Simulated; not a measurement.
# Ionisation energy and size from La²⁺ to Gd²⁺

How do ionisation energy and radius run along this set of elements? Each needs two runs, the species and its ion; the difference of their energies is the Δ-SCF value.

Program: a radial shooting solver on a logarithmic mesh, Libxc functionals. Level of theory: scalar-relativistic Kohn-Sham, r2SCAN, spin-unpolarised, spherical densities, finite nucleus. These are calculated values, not measurements, unless marked.

## (1) What is computed

- species: La²⁺, Ce²⁺, Pr²⁺, Nd²⁺, Pm²⁺, Sm²⁺, Eu²⁺, Gd²⁺
- runs: 16, each species and its next ion

## (2) La²⁺, [Xe] 5d1

Input:

```text
Z 57
configuration [Xe] 5d1
relativity scalar-relativistic
functional r2scan,r2scan
spin unpolarised
nucleus finite rms 4.855 fm
c 137.035999084
```

Command:

```bash
$ python run_ks.py task.json out
```

The same process makes all the runs of this session.

## (3) La³⁺, [Xe]

Input: that of step 2 with these lines changed.

```diff
@@ -1,3 +1,3 @@
 Z 57
-configuration [Xe] 5d1
+configuration [Xe]
 relativity scalar-relativistic
```

## (4) Ce²⁺, [Xe] 4f2

Input:

```text
Z 58
configuration [Xe] 4f2
relativity scalar-relativistic
functional r2scan,r2scan
spin unpolarised
nucleus finite rms 4.8771 fm
c 137.035999084
```

## (5) Ce³⁺, [Xe] 4f1

Input: that of step 4 with these lines changed.

```diff
@@ -1,3 +1,3 @@
 Z 58
-configuration [Xe] 4f2
+configuration [Xe] 4f1
 relativity scalar-relativistic
```

## (6) Pr²⁺, [Xe] 4f3

Input:

```text
Z 59
configuration [Xe] 4f3
relativity scalar-relativistic
functional r2scan,r2scan
spin unpolarised
nucleus finite rms 4.8919 fm
c 137.035999084
```

## (7) Pr³⁺, [Xe] 4f2

Input: that of step 6 with these lines changed.

```diff
@@ -1,3 +1,3 @@
 Z 59
-configuration [Xe] 4f3
+configuration [Xe] 4f2
 relativity scalar-relativistic
```

## (8) Nd²⁺, [Xe] 4f4

Input:

```text
Z 60
configuration [Xe] 4f4
relativity scalar-relativistic
functional r2scan,r2scan
spin unpolarised
nucleus finite rms 4.9123 fm
c 137.035999084
```

## (9) Nd³⁺, [Xe] 4f3

Input: that of step 8 with these lines changed.

```diff
@@ -1,3 +1,3 @@
 Z 60
-configuration [Xe] 4f4
+configuration [Xe] 4f3
 relativity scalar-relativistic
```

## (10) Pm²⁺, [Xe] 4f5

Input:

```text
Z 61
configuration [Xe] 4f5
relativity scalar-relativistic
functional r2scan,r2scan
spin unpolarised
nucleus finite rms 4.962 fm
c 137.035999084
```

## (11) Pm³⁺, [Xe] 4f4

Input: that of step 10 with these lines changed.

```diff
@@ -1,3 +1,3 @@
 Z 61
-configuration [Xe] 4f5
+configuration [Xe] 4f4
 relativity scalar-relativistic
```

## (12) Sm²⁺, [Xe] 4f6

Input:

```text
Z 62
configuration [Xe] 4f6
relativity scalar-relativistic
functional r2scan,r2scan
spin unpolarised
nucleus finite rms 5.0819 fm
c 137.035999084
```

## (13) Sm³⁺, [Xe] 4f5

Input: that of step 12 with these lines changed.

```diff
@@ -1,3 +1,3 @@
 Z 62
-configuration [Xe] 4f6
+configuration [Xe] 4f5
 relativity scalar-relativistic
```

## (14) Eu²⁺, [Xe] 4f7

Input:

```text
Z 63
configuration [Xe] 4f7
relativity scalar-relativistic
functional r2scan,r2scan
spin unpolarised
nucleus finite rms 5.1115 fm
c 137.035999084
```

## (15) Eu³⁺, [Xe] 4f6

Input: that of step 14 with these lines changed.

```diff
@@ -1,3 +1,3 @@
 Z 63
-configuration [Xe] 4f7
+configuration [Xe] 4f6
 relativity scalar-relativistic
```

## (16) Gd²⁺, [Xe] 4f7 5d1

Input:

```text
Z 64
configuration [Xe] 4f7 5d1
relativity scalar-relativistic
functional r2scan,r2scan
spin unpolarised
nucleus finite rms 5.1569 fm
c 137.035999084
```

## (17) Gd³⁺, [Xe] 4f7

Input: that of step 16 with these lines changed.

```diff
@@ -1,3 +1,3 @@
 Z 64
-configuration [Xe] 4f7 5d1
+configuration [Xe] 4f7
 relativity scalar-relativistic
```

**Question.** What will these runs give? Wanted: for each run, species; configuration; Δ-SCF; NIST; −ε(HOMO); its level; widest level; its <r>.

**Answer**, as computed:

| species | configuration | Δ-SCF (eV) | NIST (eV) | −ε(HOMO) (eV) | its level | widest level | its <r> (bohr) |
| --- | --- | --- | --- | --- | --- | --- | --- |
| La²⁺ | [Xe] 5d1 | 18.379 | 19.177 (exp.) | 14.271 | 5d | 5d | 2.56 |
| Ce²⁺ | [Xe] 4f2 | 19.861 | 20.197 (semi-emp.) | 12.242 | 4f | 5p | 1.79 |
| Pr²⁺ | [Xe] 4f3 | 20.940 | 21.624 (exp.) | 13.186 | 4f | 5p | 1.75 |
| Nd²⁺ | [Xe] 4f4 | 21.863 | 22.09 (semi-emp.) | 13.970 | 4f | 5p | 1.71 |
| Pm²⁺ | [Xe] 4f5 | 22.661 | 22.4 (semi-emp.) | 14.631 | 4f | 5p | 1.68 |
| Sm²⁺ | [Xe] 4f6 | 23.355 | 23.6 (semi-emp.) | 15.193 | 4f | 5p | 1.64 |
| Eu²⁺ | [Xe] 4f7 | 23.960 | 24.84 (semi-emp.) | 15.671 | 4f | 5p | 1.61 |
| Gd²⁺ | [Xe] 4f7 5d1 | 19.331 | 20.54 (semi-emp.) | 14.787 | 5d | 5d | 2.34 |

In words: Reference values: NIST Atomic Spectra Database (exp. measured, semi-emp. semi-empirical, theory a theoretical value adopted there). By these runs, which need not match the measured order, Eu²⁺ holds its electron most tightly (23.960 eV) and La²⁺ least (18.379 eV); the widest outer orbital is the 5d of La²⁺. Against the measured or semi-empirical entries the Δ-SCF values err by -2.4 % on average (signed), at worst -5.9 % (Gd²⁺). For Ce²⁺, Pr²⁺, Nd²⁺, Pm²⁺, Sm²⁺, Eu²⁺ the highest level isn't the widest one, so −ε(HOMO) and <r> belong to different orbitals, and Δ-SCF follows the ion's typed configuration. Spin polarisation and multiplet splitting are left out, so open shells lie too high by an amount that depends on their filling. Spin-orbit splitting is averaged out at the scalar-relativistic level.

**Sources of the measured values.**

NIST Atomic Spectra Database reports: ionisation energy of La²⁺ 19.1773 eV; ionisation energy of Pr²⁺ 21.6237 ± 0.0025 eV.

Time and hardware: 16 timed runs behind this took 0.09 to 0.13 s of wall time each (median 0.11 s), on one thread (processor not recorded).
